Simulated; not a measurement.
# Pt (Fm-3m): check of PAW against all-electron LAPW, by script

How well does PAW follow the all-electron answer for Pt (Fm-3m)? Wanted for Pt (Fm-3m): a check of PAW against all-electron LAPW.

Program: an electronic-structure code, driven from Python. The levels of theory stand in the script. These are calculated values, not measurements.

### 1 Starting point

Symmetry: Fm-3m, No. 225, cubic system. The conventional cell has a = 3.922 Å, b = 3.922 Å, c = 3.922 Å, α = 90.00°, β = 90.00°, γ = 90.00°. Around Pt (site symmetry m-3m) lie 12 Pt at 2.77 Å.

No structure file is read: the coordinates are typed or built in the script.

### 2 The code

File pt_paw_lapw.py:

```python
"""PAW against all-electron LAPW for Pt."""

import dft as az
import numpy as np
from pymatgen.core import Lattice, Structure
from pymatgen.io.ase import AseAtomsAdaptor


def count_gap(report):
    # lowest empty less highest filled band, counting bands; zero where they overlap
    return max(report.get("gap_by_band_count_ev") or 0.0, 0.0)

pmg_structure = Structure(
    Lattice([[0.0, 1.9609, 1.9609], [1.9609, 0.0, 1.9609], [1.9609, 1.9609, 0.0]]),
    ["Pt"],
    [
        [0.0, 0.0, 0.0],
    ],
)
xtal = az.Crystal.from_ase(AseAtomsAdaptor.get_atoms(pmg_structure))

base = xtal.calculation()
base = base.functional(az.Functional.LDA).kpoints(13)
base = base.occupations("Fermi-Dirac", width=0.1)
base = base.stress()
base = base.forces()
base = base.band_table()
variants = {
    "PAW": base.pseudopotentials("paw"),
    "LAPW": base.pseudopotentials("all_electron", lapw=True),
}
# totals differ by the cores that each treatment holds, so compare what does not depend on them
rows = []
for label, variant in variants.items():
    data = variant.run().report
    levels = np.array(data["eigenvalues_ev"][0]) - data["fermi_energy_ev"]
    print(label, "levels at the first k-point near E_F:", np.round(levels[np.abs(levels) < 5], 3))
    rows.append((label, data["n_electrons"], np.trace(data["stress_gpa"]) / 3, count_gap(data)))
print("     treatment  electrons in bands           P GPa  gap by band count eV")
for row in rows:
    print(f"{str(row[0]):>14s}  {row[1]:18.1f}  {row[2]:14.3f}  {row[3]:20.3f}")
```

### 3 The run

On the command line:

```sh
$ python pt_paw_lapw.py
```

The program printed:

```text
DeckWarning: basis.ecutwfc = 420 eV, auto-derived from the records' recommended cutoffs: set by Pt (normal level)
PAW levels at the first k-point near E_F: [-3.821 -3.821 -3.821 -1.632 -1.632]
LAPW levels at the first k-point near E_F: [-3.822 -3.822 -3.822 -1.632 -1.632]
     treatment  electrons in bands           P GPa  gap by band count eV
           PAW                18.0          -5.874                 0.000
          LAPW                42.0          -5.872                 0.000
```

(Warnings from the package without file and line.)

Wall time 12 s (1 thread of Arm Neoverse V2, shared host); peak memory 0.54 GiB.

### 4 What each run gave

One row for each of the 2 runs:

```csv
run,potentials,energy (eV/atom),pressure (GPa),SCF cycles,CPU time (s)
1,paw,-12245.0063,-5.87,6,0.74
2,all_electron,-500679.5000,-5.87,8,11
```

Energies are free energies F = E - TS of the smeared occupations. Totals under unlike functionals or potentials can't be compared directly.

### 5 Summary of results

```
              quantity     value
         runs compared         2
difference in pressure  0.00 GPa
```

PAW gives -5.874 GPa and LAPW -5.872 GPa, 0.002 GPa apart. They took 0.7 and 10.6 s of processor time. Caveats:
- No spin polarisation was allowed.
- The mesh is modest for a metal, so energies can be off by several to tens of meV an atom and pressures by half a GPa or more; differences at equal mesh fare better.
- At these settings the cell as given stands under about -6 GPa, so it isn't at this functional's equilibrium volume.
- Pressure is positive in compression; the treatments may keep other shells as core, so totals and counts of electrons can differ. Spin-orbit coupling is left out, though heavy elements are present.
